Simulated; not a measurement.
# CaTlCl3: one candidate of a structure search, part 2 of 3

Aim: relax a trial structure of CaTlCl3 and see where it ends.

DFT PBE, scalar-relativistic, plane waves, PAW. The steps go on from the part before.

### Step 3. Rough relaxation on the coarse mesh

Contents of input.yaml:

```yaml
crystal:
  lattice:
    - [5.03955538, 0.0, 0.0]
    - [0.0, 5.03955538, 0.0]
    - [0.0, 0.0, 5.03955538]
  atoms:
    - { symbol: Ca, position: [0.5, 0.5, 0.5] }
    - { symbol: Tl, position: [0.0, 0.0, 0.0] }
    - { symbol: Cl, position: [0.0, 0.5, 0.0] }
    - { symbol: Cl, position: [0.0, 0.0, 0.5] }
    - { symbol: Cl, position: [0.5, 0.0, 0.0] }
basis:
  ecutwfc: 420
kpoints:
  mp_grid: { grid: [4, 4, 4] }
hamiltonian:
  xc: pbe
scf:
  occupations: { method: gaussian, width: 0.1 }
  lower_state_search: "off"
output:
  forces: true
  stress: true
  eigenvalues: true
relax:
  adjacent_minimum: "off"
  f_tol: 0.04
  max_steps: 70
  cell: { stress_tol: 0.4 }
```

Run with:

```sh
$ dft run input.yaml --threads 1 --pin off --max-ram 2048MiB --backend cpu --events-out ev --progress --plain --runs-dir out
```

What it wrote:

```text
Warning: RAYON_NUM_THREADS=1 ignored (pool sized by the plan → 1); use --threads N
Engine: dft, aarch64-unknown-linux-gnu
Pseudopotentials: kind: paw
Pseudopotential: Ca, paw, valence charge 10, recommended cutoff 420 eV (normal), Ca.paw
Pseudopotential: Tl, paw, valence charge 13, recommended cutoff 420 eV (normal), Tl.paw
Pseudopotential: Cl, paw, valence charge 7, recommended cutoff 420 eV (normal), Cl.paw
Functional definition: PBE
  parameter kappa = 0.804
  parameter beta = 0.06672455060314922
  exchange = pbe_x(kappa = kappa, mu = beta*pi^2/3)
  correlation = pbe_c(beta = beta)
Crystal: 5 atoms, lattice volume = 127.990 Å³
Basis set: ecut = 420 eV, 2517 PW (Γ), exchange–correlation on 72×72×72 points (8 copies of the dense FFT grid, shifted against one another)
Bands: 27, of which v1, the nominal top of the filled ones, is band 22 counted from 1 (21 counted from 0)
Symmetry: 48 space group operations
Space group: Pm-3m (ITA 221), of the structure as read, at distance tolerance 5.0e-5 Å
k-points: 10 of 64
Non-local potential: Ca, projectors of the file, l = 0: 3, l = 1: 2, l = 2: 2
Non-local potential: Tl, projectors of the file, l = 0: 2, l = 1: 2, l = 2: 2, l = 3: 1
Non-local potential: Cl, projectors of the file, l = 0: 2, l = 1: 2, l = 2: 2
PAW form: soft (Blöchl's): semilocal exchange-correlation on the pseudo side does not see the compensation charge
PAW one-centre angular grid: Ca, 110 points (default); XC on 64 Gauss nodes
PAW one-centre angular grid: Tl, 590 points (default); XC on 64 Gauss nodes
PAW one-centre angular grid: Cl, 110 points (default); XC on 64 Gauss nodes
Initial density: superposition of atomic densities (neutral atoms: chi_scale 0, normalization atom), corrected by the library's trained network
Initial wavefunctions: pseudopotential atomic-orbital guess
Functional: x = pbe(κ = 0.804, μ = 0.2195149727645171), c = pbe(β = 0.06672455060314922)
SCF iter   1: F=—  HF=-16502.615324 eV  |F-HF|=—  |Δ(HF+E_count)|=         —  Δρ=9.97e-3  dr2=4.92e-1  ethr=1.77e-3  ⟨swp⟩=8.9  Hψ=1301  notcnv=0
preconditioner: auto → Resta (q_TF=auto, 2.284 Å⁻¹)  ε∞=4.4  [insulator: Δε(μ)=0.235 eV  Ē_g=10.646 eV  σ=0.100 eV  W_gap=0.81  n_scr=26 (ndim 8)  ℏωp=19.7 eV  f_vac=0.000  D(μ)=1.43/eV (n_scr^D=6)  ε∞_Penn≈4.4]
SCF iter   2: F=—  HF=-16502.484260 eV  |F-HF|=—  |Δ(HF+E_count)|=   1.31e-1  Δρ=3.60e-3  dr2=4.76e-2  ethr=1.12e-3  ⟨swp⟩=2.6  Hψ=410  notcnv=0  defer=4
preconditioner: auto → Kerker (q_TF=auto, 2.284 Å⁻¹)  [metal: Δε(μ)=0.062 eV  Ē_g=10.144 eV  σ=0.100 eV  W_gap=0.34  n_scr=26 (ndim 8)  ℏωp=19.7 eV  f_vac=0.000  D(μ)=4.57/eV (n_scr^D=32)]
SCF iter   3: F=—  HF=-16502.478628 eV  |F-HF|=—  |Δ(HF+E_count)|=   5.63e-3  Δρ=2.07e-3  dr2=1.32e-2  ethr=1.08e-4  ⟨swp⟩=2.3  Hψ=421  notcnv=0  defer=4
SCF iter   4: F=—  HF=-16502.477727 eV  |F-HF|=—  |Δ(HF+E_count)|=   9.02e-4  Δρ=1.29e-3  dr2=9.43e-3  ethr=2.99e-5  ⟨swp⟩=2.8  Hψ=494  notcnv=0  defer=4
SCF iter   5: F=—  HF=-16502.477068 eV  |F-HF|=—  |Δ(HF+E_count)|=   6.59e-4  Δρ=9.11e-4  dr2=4.66e-3  ethr=2.14e-5  ⟨swp⟩=1.0  Hψ=274  notcnv=0  defer=4
SCF iter   6: F=—  HF=-16502.476508 eV  |F-HF|=—  |Δ(HF+E_count)|=   5.60e-4  Δρ=2.86e-4  dr2=4.76e-4  ethr=1.06e-5  ⟨swp⟩=1.2  Hψ=269  notcnv=0  defer=4
SCF iter   7: F=—  HF=-16502.476451 eV  |F-HF|=—  |Δ(HF+E_count)|=   5.67e-5  Δρ=6.24e-5  dr2=2.20e-5  ethr=1.08e-6  ⟨swp⟩=1.3  Hψ=270  notcnv=0  defer=4
SCF iter   8: F=—  HF=-16502.476377 eV  |F-HF|=—  |Δ(HF+E_count)|=   7.42e-5  Δρ=1.89e-5  dr2=1.41e-6  ethr=5.01e-8  ⟨swp⟩=2.2  Hψ=352  notcnv=0  defer=4
SCF iter   9: F=—  HF=-16502.476377 eV  |F-HF|=—  |Δ(HF+E_count)|=   7.67e-8  Δρ=7.08e-6  dr2=2.25e-7  ethr=3.22e-9  ⟨swp⟩=2.1  Hψ=337  notcnv=0  defer=4
SCF iter  10: F=-16502.476377 eV  HF=-16502.476377 eV  |F-HF|=5.93e-9  |Δ(HF+E_count)|=   1.77e-8  Δρ=2.48e-6  dr2=2.14e-8  ethr=2.27e-10  ⟨swp⟩=6.0  Hψ=880  notcnv=0
SCF 1 converged in 10 iterations: F = -16502.476377 eV  dr2 = 2.14e-8
relax step   1: F+E_penalty+E_count = -16502.47637686 eV  Δ(F+E_penalty+E_count) = +0.000e0 eV  max|allowed force component| = 8.467e-30 eV/Å  Δτ_max = 0.0000 Å  P = +14.618 GPa  Ω = 127.990 Å³  (10 SCF iters, dr2 threshold 1.00e-7 eV, accepted)
Crystal: 5 atoms, lattice volume = 147.636 Å³
Basis set: ecut = 420 eV, 2945 PW (Γ), exchange–correlation on 72×72×72 points (8 copies of the dense FFT grid, shifted against one another)
Initial density: handed on by an earlier stage of this run
Initial wavefunctions: those handed on with the density
iter 1 solved again at ethr=7.88e-4 eV; its pass at ethr=3.10e-3 eV (dr2=3.47e-1 eV) is discarded
SCF iter   1: F=—  HF=-16503.862913 eV  |F-HF|=—  |Δ(HF+E_count)|=         —  Δρ=7.76e-3  dr2=3.49e-1  ethr=7.88e-4  ⟨swp⟩=1.0  Hψ=1433  notcnv=0
preconditioner: auto → LDOS  [insulator: Δε(μ)=0.417 eV  Ē_g=9.866 eV  σ=0.100 eV  W_gap=0.62  n_scr=26 (ndim 8)  ℏωp=18.3 eV  f_vac=0.012  D(μ)=1.86/eV (n_scr^D=6)  ε∞_Penn≈4.5  β→1.0]
SCF iter   2: F=—  HF=-16503.707469 eV  |F-HF|=—  |Δ(HF+E_count)|=   1.55e-1  Δρ=3.77e-3  dr2=3.84e-2  ethr=7.88e-4  ⟨swp⟩=3.4  Hψ=656  notcnv=0  defer=1
SCF iter   3: F=—  HF=-16503.710435 eV  |F-HF|=—  |Δ(HF+E_count)|=   2.97e-3  Δρ=2.23e-3  dr2=8.10e-3  ethr=8.73e-5  ⟨swp⟩=2.0  Hψ=553  notcnv=0  defer=1
SCF iter   4: F=—  HF=-16503.708579 eV  |F-HF|=—  |Δ(HF+E_count)|=   1.86e-3  Δρ=5.47e-4  dr2=3.62e-4  ethr=1.84e-5  ⟨swp⟩=2.1  Hψ=563  notcnv=0  defer=1
SCF iter   5: F=—  HF=-16503.709084 eV  |F-HF|=—  |Δ(HF+E_count)|=   5.05e-4  Δρ=2.99e-4  dr2=3.85e-4  ethr=8.23e-7  ⟨swp⟩=2.0  Hψ=438  notcnv=0  defer=1
SCF iter   6: F=—  HF=-16503.709035 eV  |F-HF|=—  |Δ(HF+E_count)|=   4.96e-5  Δρ=7.73e-5  dr2=2.63e-5  ethr=8.23e-7  ⟨swp⟩=2.0  Hψ=319  notcnv=0  defer=1
SCF iter   7: F=—  HF=-16503.709033 eV  |F-HF|=—  |Δ(HF+E_count)|=   2.07e-6  Δρ=3.36e-5  dr2=3.36e-6  ethr=5.99e-8  ⟨swp⟩=2.0  Hψ=373  notcnv=0  defer=1
SCF iter   8: F=—  HF=-16503.709033 eV  |F-HF|=—  |Δ(HF+E_count)|=   3.79e-7  Δρ=2.40e-5  dr2=3.50e-6  ethr=1.14e-9  ⟨swp⟩=6.6  Hψ=1165  notcnv=0
SCF iter   9: F=-16503.709033 eV  HF=-16503.709033 eV  |F-HF|=4.92e-8  |Δ(HF+E_count)|=   5.10e-7  Δρ=3.17e-6  dr2=5.23e-8  ethr=1.14e-9  ⟨swp⟩=3.1  Hψ=922  notcnv=0
SCF 2 converged in 9 iterations: F = -16503.709033 eV  dr2 = 5.23e-8
relax step   2: F+E_penalty+E_count = -16503.70903264 eV  Δ(F+E_penalty+E_count) = -1.233e0 eV  max|allowed force component| = 2.782e-29 eV/Å  Δτ_max = 0.0000 Å  P = +6.408 GPa  Ω = 147.636 Å³  energy of the carried Pulay correction = -2.495e-3 eV  (9 SCF iters, dr2 threshold 5.00e-7 eV, accepted)
Crystal: 5 atoms, lattice volume = 167.649 Å³
Basis set: ecut = 420 eV, 3239 PW (Γ), exchange–correlation on 72×72×72 points (8 copies of the dense FFT grid, shifted against one another)
iter 1 solved again at ethr=3.96e-4 eV; its pass at ethr=3.10e-3 eV (dr2=1.74e-1 eV) is discarded
SCF iter   1: F=—  HF=-16504.250838 eV  |F-HF|=—  |Δ(HF+E_count)|=         —  Δρ=5.61e-3  dr2=1.77e-1  ethr=3.96e-4  ⟨swp⟩=1.0  Hψ=1384  notcnv=0
preconditioner: auto → Resta (q_TF=auto, 2.183 Å⁻¹)  ε∞=4.8  [insulator: Δε(μ)=0.148 eV  Ē_g=8.798 eV  σ=0.100 eV  W_gap=0.65  n_scr=26 (ndim 8)  ℏωp=17.2 eV  f_vac=0.039  D(μ)=1.17/eV (n_scr^D=0)  ε∞_Penn≈4.8]
SCF iter   2: F=—  HF=-16504.199860 eV  |F-HF|=—  |Δ(HF+E_count)|=   5.10e-2  Δρ=2.69e-3  dr2=3.75e-2  ethr=3.96e-4  ⟨swp⟩=2.6  Hψ=437  notcnv=0
preconditioner: auto → LDOS  [insulator: Δε(μ)=0.342 eV  Ē_g=8.535 eV  σ=0.100 eV  W_gap=0.76  n_scr=26 (ndim 8)  ℏωp=17.2 eV  f_vac=0.038  D(μ)=2.04/eV (n_scr^D=6)  ε∞_Penn≈5.1  β→1.0]
SCF iter   3: F=—  HF=-16504.186432 eV  |F-HF|=—  |Δ(HF+E_count)|=   1.34e-2  Δρ=9.54e-4  dr2=1.88e-3  ethr=8.52e-5  ⟨swp⟩=3.0  Hψ=525  notcnv=0
SCF iter   4: F=—  HF=-16504.186728 eV  |F-HF|=—  |Δ(HF+E_count)|=   2.96e-4  Δρ=3.25e-4  dr2=1.71e-4  ethr=4.28e-6  ⟨swp⟩=2.0  Hψ=450  notcnv=0
SCF iter   5: F=—  HF=-16504.186759 eV  |F-HF|=—  |Δ(HF+E_count)|=   3.17e-5  Δρ=8.71e-5  dr2=1.47e-5  ethr=3.89e-7  ⟨swp⟩=2.1  Hψ=443  notcnv=0
SCF iter   6: F=—  HF=-16504.186775 eV  |F-HF|=—  |Δ(HF+E_count)|=   1.57e-5  Δρ=3.45e-5  dr2=2.99e-6  ethr=3.34e-8  ⟨swp⟩=2.0  Hψ=430  notcnv=0
SCF iter   7: F=-16504.186776 eV  HF=-16504.186776 eV  |F-HF|=2.86e-7  |Δ(HF+E_count)|=   5.13e-7  Δρ=6.36e-6  dr2=9.73e-8  ethr=1.14e-9  ⟨swp⟩=3.4  Hψ=1179  notcnv=0
the search or the solves at the SCF's close seem to have found levels that the self-consistency loop had missed (the run counts 1). By its estimate they hold under 1e-12 electrons; where the run keeps them, the occupations were computed again with them
SCF 3 converged in 7 iterations: F = -16504.186776 eV  dr2 = 9.73e-8
relax step   3: F+E_penalty+E_count = -16504.18677601 eV  Δ(F+E_penalty+E_count) = -4.777e-1 eV  max|allowed force component| = 4.832e-30 eV/Å  Δτ_max = 0.0000 Å  P = +1.670 GPa  Ω = 167.649 Å³  energy of the carried Pulay correction = -4.700e-3 eV  (7 SCF iters, dr2 threshold 5.00e-7 eV, accepted)
Crystal: 5 atoms, lattice volume = 176.048 Å³
Basis set: ecut = 420 eV, 3407 PW (Γ), exchange–correlation on 72×72×72 points (8 copies of the dense FFT grid, shifted against one another)
iter 1 solved again at ethr=8.11e-5 eV; its pass at ethr=3.10e-3 eV (dr2=3.57e-2 eV) is discarded
SCF iter   1: F=—  HF=-16504.249630 eV  |F-HF|=—  |Δ(HF+E_count)|=         —  Δρ=2.48e-3  dr2=3.59e-2  ethr=8.11e-5  ⟨swp⟩=1.0  Hψ=1328  notcnv=0
preconditioner: auto → Resta (q_TF=auto, 2.165 Å⁻¹)  ε∞=5.1  [insulator: Δε(μ)=0.160 eV  Ē_g=8.249 eV  σ=0.100 eV  W_gap=0.69  n_scr=26 (ndim 8)  ℏωp=16.8 eV  f_vac=0.057  D(μ)=1.15/eV (n_scr^D=0)  ε∞_Penn≈5.1]
SCF iter   2: F=—  HF=-16504.240162 eV  |F-HF|=—  |Δ(HF+E_count)|=   9.47e-3  Δρ=9.49e-4  dr2=4.23e-3  ethr=8.11e-5  ⟨swp⟩=2.2  Hψ=425  notcnv=0
preconditioner: auto → LDOS  [insulator: Δε(μ)=0.229 eV  Ē_g=8.130 eV  σ=0.100 eV  W_gap=0.54  n_scr=26 (ndim 8)  ℏωp=16.8 eV  f_vac=0.057  D(μ)=1.89/eV (n_scr^D=6)  ε∞_Penn≈5.3  β→1.0]
SCF iter   3: F=—  HF=-16504.238813 eV  |F-HF|=—  |Δ(HF+E_count)|=   1.35e-3  Δρ=3.63e-4  dr2=4.20e-4  ethr=9.62e-6  ⟨swp⟩=2.4  Hψ=463  notcnv=0
SCF iter   4: F=—  HF=-16504.238802 eV  |F-HF|=—  |Δ(HF+E_count)|=   1.08e-5  Δρ=1.23e-4  dr2=5.18e-5  ethr=9.55e-7  ⟨swp⟩=2.1  Hψ=429  notcnv=0
SCF iter   5: F=—  HF=-16504.238795 eV  |F-HF|=—  |Δ(HF+E_count)|=   7.06e-6  Δρ=3.98e-5  dr2=3.36e-6  ethr=1.18e-7  ⟨swp⟩=2.1  Hψ=424  notcnv=0
SCF iter   6: F=-16504.238798 eV  HF=-16504.238798 eV  |F-HF|=4.99e-9  |Δ(HF+E_count)|=   2.73e-6  Δρ=1.04e-5  dr2=3.41e-7  ethr=1.14e-9  ⟨swp⟩=6.0  Hψ=1120  notcnv=0
SCF 4 converged in 6 iterations: F = -16504.238798 eV  dr2 = 3.41e-7
relax step   4: F+E_penalty+E_count = -16504.23879755 eV  Δ(F+E_penalty+E_count) = -5.202e-2 eV  max|allowed force component| = 5.995e-30 eV/Å  Δτ_max = 0.0000 Å  P = +0.405 GPa  Ω = 176.048 Å³  energy of the carried Pulay correction = -5.540e-3 eV  (6 SCF iters, dr2 threshold 5.00e-7 eV, accepted)
Crystal: 5 atoms, lattice volume = 179.271 Å³
Basis set: ecut = 420 eV, 3431 PW (Γ), exchange–correlation on 72×72×72 points (8 copies of the dense FFT grid, shifted against one another)
iter 1 solved again at ethr=1.51e-5 eV; its pass at ethr=3.10e-3 eV (dr2=6.66e-3 eV) is discarded
SCF iter   1: F=—  HF=-16504.244209 eV  |F-HF|=—  |Δ(HF+E_count)|=         —  Δρ=1.06e-3  dr2=6.68e-3  ethr=1.51e-5  ⟨swp⟩=1.3  Hψ=1320  notcnv=0
preconditioner: auto → LDOS  [insulator: Δε(μ)=0.125 eV  Ē_g=8.040 eV  σ=0.100 eV  W_gap=0.59  n_scr=26 (ndim 8)  ℏωp=16.6 eV  f_vac=0.059  D(μ)=1.40/eV (n_scr^D=6)  ε∞_Penn≈5.3  β→1.0]
SCF iter   2: F=—  HF=-16504.242528 eV  |F-HF|=—  |Δ(HF+E_count)|=   1.68e-3  Δρ=5.26e-4  dr2=6.26e-4  ethr=1.51e-5  ⟨swp⟩=2.1  Hψ=394  notcnv=0
SCF iter   3: F=—  HF=-16504.242448 eV  |F-HF|=—  |Δ(HF+E_count)|=   8.01e-5  Δρ=1.94e-4  dr2=1.33e-4  ethr=1.42e-6  ⟨swp⟩=2.0  Hψ=451  notcnv=0
SCF iter   4: F=—  HF=-16504.242447 eV  |F-HF|=—  |Δ(HF+E_count)|=   6.26e-7  Δρ=5.02e-5  dr2=1.07e-5  ethr=3.02e-7  ⟨swp⟩=2.1  Hψ=350  notcnv=0
SCF iter   5: F=—  HF=-16504.242449 eV  |F-HF|=—  |Δ(HF+E_count)|=   2.09e-6  Δρ=2.46e-5  dr2=1.25e-6  ethr=2.44e-8  ⟨swp⟩=2.1  Hψ=490  notcnv=0
SCF iter   6: F=-16504.242449 eV  HF=-16504.242449 eV  |F-HF|=2.42e-8  |Δ(HF+E_count)|=   2.59e-7  Δρ=3.11e-6  dr2=3.43e-8  ethr=9.34e-10  ⟨swp⟩=5.5  Hψ=1113  notcnv=0
SCF 5 converged in 6 iterations: F = -16504.242449 eV  dr2 = 3.43e-8
relax step   5: F+E_penalty+E_count = -16504.24244932 eV  Δ(F+E_penalty+E_count) = -3.652e-3 eV  max|allowed force component| = 1.154e-29 eV/Å  Δτ_max = 0.0000 Å  P = -0.006 GPa  Ω = 179.271 Å³  energy of the carried Pulay correction = -5.850e-3 eV  (6 SCF iters, dr2 threshold 4.11e-7 eV, accepted)
Basis set: ecut = 420 eV, 3431 PW (Γ), exchange–correlation on 80×80×80 points (8 copies of the dense FFT grid, shifted against one another)
Initial wavefunctions: pseudopotential atomic-orbital guess (no wavefunctions were taken with the density)
iter 1 solved again at ethr=2.43e-6 eV; its pass at ethr=3.10e-3 eV (dr2=1.07e-3 eV) is discarded
SCF iter   1: F=—  HF=-16504.255614 eV  |F-HF|=—  |Δ(HF+E_count)|=         —  Δρ=4.16e-4  dr2=4.80e-5  ethr=2.43e-6  ⟨swp⟩=3.0  Hψ=1887  notcnv=0
preconditioner: auto → LDOS  [metal: Δε(μ)=0.058 eV  Ē_g=7.967 eV  σ=0.100 eV  W_gap=0.30  n_scr=26 (ndim 8)  ℏωp=16.6 eV  f_vac=0.056  D(μ)=1.83/eV (n_scr^D=6)  β→1.0]
SCF iter   2: F=—  HF=-16504.256776 eV  |F-HF|=—  |Δ(HF+E_count)|=   1.16e-3  Δρ=9.11e-5  dr2=1.85e-5  ethr=1.09e-7  ⟨swp⟩=2.0  Hψ=459  notcnv=0
SCF iter   3: F=—  HF=-16504.256784 eV  |F-HF|=—  |Δ(HF+E_count)|=   7.71e-6  Δρ=2.81e-5  dr2=8.98e-7  ethr=4.21e-8  ⟨swp⟩=2.2  Hψ=412  notcnv=0
SCF iter   4: F=—  HF=-16504.256787 eV  |F-HF|=—  |Δ(HF+E_count)|=   2.59e-6  Δρ=4.03e-6  dr2=2.95e-8  ethr=2.04e-9  ⟨swp⟩=2.0  Hψ=405  notcnv=0
SCF iter   5: F=—  HF=-16504.256787 eV  |F-HF|=—  |Δ(HF+E_count)|=   3.25e-8  Δρ=1.36e-6  dr2=4.51e-9  ethr=7.27e-12  ⟨swp⟩=4.6  Hψ=985  notcnv=0
SCF iter   6: F=-16504.256787 eV  HF=-16504.256787 eV  |F-HF|=1.09e-11  |Δ(HF+E_count)|=  3.42e-10  Δρ=1.83e-7  dr2=6.25e-11  ethr=7.27e-12  ⟨swp⟩=4.0  Hψ=849  notcnv=0
SCF 6 converged in 6 iterations: F = -16504.256787 eV  dr2 = 6.25e-11
relax step   6: F+E_penalty+E_count = -16504.25678669 eV  Δ(F+E_penalty+E_count) = -1.434e-2 eV  max|allowed force component| = 2.386e-30 eV/Å  Δτ_max = 0.0000 Å  P = +0.126 GPa  Ω = 179.271 Å³  stress off target by 1.26e-1 GPa  SCF on the basis re-selected at this cell (its energy is not comparable with the rows above)  (6 SCF iters)
basis re-selected at this cell: Δ(F+E_penalty+E_count) = -1.434e-2 eV, ΔP = +0.131 GPa vs the last step (what re-selecting the basis moved, of the pressure what is left beyond the Pulay correction that the steps carried, after the strain that the cell walked since its last selection, with what the two solves' SCF thresholds leave and, on support functions, any second-order correction that the steps lacked; it is no measure of the basis error at this ecutwfc). The dense FFT grid was sized anew with the basis: this SCF ran on 40×40×40 points, the steps before it on 36×36×36, so part of this shift can come from that change (see relax.cell in the input reference). This SCF's stress stands 1.26e-1 GPa from its target on what of the cell is left free (relax.cell.stress_tol is 4.00e-1 GPa) and its largest allowed force component is 2.39e-30 eV/Å (relax.f_tol is 4.00e-2 eV/Å): within both
SCF converged after 6 iterations
Free energy (F): -16504.256787 eV
Harris-Foulkes:  -16504.256787 eV  (|F-HF|=1.09e-11)
Internal energy: -16504.247609 eV  (E = F + TS)
E sigma→0 (E₀):  -16504.252198 eV
Entropy (-TS):   -0.009178 eV (-1.836 meV/atom)
Fermi energy:    4.374205 eV
--- Per-component energies (eV) ---
  E_band       = -331.613023
  E_kinetic    = 1087.878921
  E_local      = -3117.985688  (includes V_loc(G=0)·N_el)
  E_nonlocal   = 466.570901
  E_hartree    = 1117.214722
  E_xc         = -687.961835
  E_vxc        = -677.094771  (∫ρ·V_xc dr)
  E_paw        = -12998.638038  (= ΣΔE_a)
  E_vpaw       = -325.412000  (= ΣTr[D̂ρ^β])
  E_aug_tail   = 0.000300  (compensation charges beyond the density's cutoff)
  E_ewald      = -2371.326892
  E_smearing   = -0.009178  (= −TS)
  E_closure    = -0.000000  (closes the sum)
  Σ components = -16504.256787   (vs F -16504.256787, Δ=0.00e0)
--- Forces (eV/Å), atoms counted from 1 ---
  atom   1  Ca     0.00000000     0.00000000     0.00000000
  atom   2  Tl     0.00000000    -0.00000000     0.00000000
  atom   3  Cl    -0.00000000     0.00000000    -0.00000000
  atom   4  Cl    -0.00000000    -0.00000000     0.00000000
  atom   5  Cl     0.00000000     0.00000000    -0.00000000
  max |Σ_I F_I| component: 3.85e-30 eV/Å
--- Stress (GPa, compression-positive) ---
        0.125544       0.000000      -0.000000
        0.000000       0.125544       0.000000
       -0.000000       0.000000       0.125544
  P = ⅓ Tr σ = 0.1255 GPa (1.255 kbar)
--- Band table (eV; the first three rows and the last of 10) ---
  k-point 0: bands = ["-41.0833", "-21.9666", "-21.9666", "-21.9666", "-11.4020", "-11.0894", "-11.0894", "-6.2053", "-6.2053", "-6.2053", "-6.0210", "-6.0210", "-0.5708", "-0.5708", "-0.5708", "0.2008", "0.8513", "0.8513", "0.8513", "0.9609", "0.9609", "0.9609", "3.6850", "4.4301", "4.4301", "4.6504", "4.6504"]
  k-point 1: bands = ["-41.0833", "-21.9668", "-21.9666", "-21.9666", "-11.3519", "-11.0927", "-11.0881", "-6.2111", "-6.2111", "-6.2052", "-6.1804", "-6.0210", "-1.1839", "-0.4898", "-0.4898", "0.2448", "0.7713", "0.7906", "0.7906", "0.9225", "0.9225", "2.0786", "4.1870", "4.5543", "4.5578", "4.6585", "4.7495"]
  k-point 2: bands = ["-41.0833", "-21.9671", "-21.9666", "-21.9666", "-11.2970", "-11.0991", "-11.0869", "-6.3383", "-6.2168", "-6.2168", "-6.2051", "-6.0209", "-1.4698", "-0.3970", "-0.3970", "0.1287", "0.6962", "0.7032", "0.7032", "0.8993", "0.8993", "3.2878", "4.5510", "4.6668", "4.6783", "4.8549", "4.8549"]
  k-point 9: bands = ["-41.0833", "-21.9670", "-21.9670", "-21.9670", "-11.0921", "-11.0921", "-11.0921", "-6.4374", "-6.4374", "-6.2292", "-6.2292", "-6.2292", "-3.2122", "0.0609", "0.0609", "0.0609", "1.2646", "1.2646", "1.2646", "1.4631", "1.4631", "4.5470", "4.5586", "4.5586", "4.5586", "4.7814", "4.7814"]
--- Relaxed structure (5 steps of the walk, 5 accepted, 1 SCFs on fresh bases) ---
  F+E_penalty+E_count = -16504.25678669 eV   max|allowed force component| = 2.386e-30 eV/Å   (the final SCF, on the basis selected at the relaxed cell)
  cell:  # Å, volume = 179.2710 Å³
    - [5.63858326127268, -2.600005424922768e-33, -2.0543252740130518e-33]
    - [-5.456801509097168e-34, 5.63858326127268, 1.2839532962581574e-34]
    - [-2.567906592516314e-33, 1.2839532962581574e-34, 5.63858326127268]
  atoms:
    - { symbol: Ca, position: [0.5, 0.5, 0.5] }
    - { symbol: Tl, position: [-8.757894543476325e-37, 8.757894543036058e-37, 3.1846889245734454e-37] }
    - { symbol: Cl, position: [-4.028631489537376e-35, 0.5, -1.6719616853460253e-36] }
    - { symbol: Cl, position: [-6.815234298494028e-35, 1.102698540120767e-35, 0.5] }
    - { symbol: Cl, position: [0.5, 4.657607552136783e-36, 1.512727239120236e-36] }
```

Run time: 18 s. Hardware: 1 thread of Arm Neoverse V1, shared host; peak memory 0.4 GiB.

Relaxation path:

| step | energy from step 1 (eV/cell) | largest force component (eV/Å) | pressure (GPa) | volume (Å³) |
| --- | --- | --- | --- | --- |
| 1 | 0.0000 | 0.0000 | 14.62 | 127.99 |
| 2 | -1.2327 | 0.0000 | 6.41 | 147.64 |
| 3 | -1.7104 | 0.0000 | 1.67 | 167.65 |
| 4 | -1.7624 | 0.0000 | 0.41 | 176.05 |
| 5 | -1.7661 | 0.0000 | -0.01 | 179.27 |
| 6 | -1.7804 | 0.0000 | 0.13 | 179.27 |

Step 1 is the start. Step 6 repeats the geometry before it on a plane-wave basis chosen anew for that cell, so its energy need not be comparable with the rows above.

|  | before | after | change |
| --- | --- | --- | --- |
| a (Å) | 5.040 | 5.639 | +11.9 % |
| b (Å) | 5.040 | 5.639 | +11.9 % |
| c (Å) | 5.040 | 5.639 | +11.9 % |
| volume (Å³/atom) | 25.60 | 35.85 | +40.1 % |
| shortest distance (Å) | 2.520 | 2.819 | +11.9 % |
| space group (0.01 Å) | Pm-3m | Pm-3m | same |

The run keeps the 48 symmetry operations of the start, so it could not have lowered the symmetry.

(Continued in part 3 of 3.)
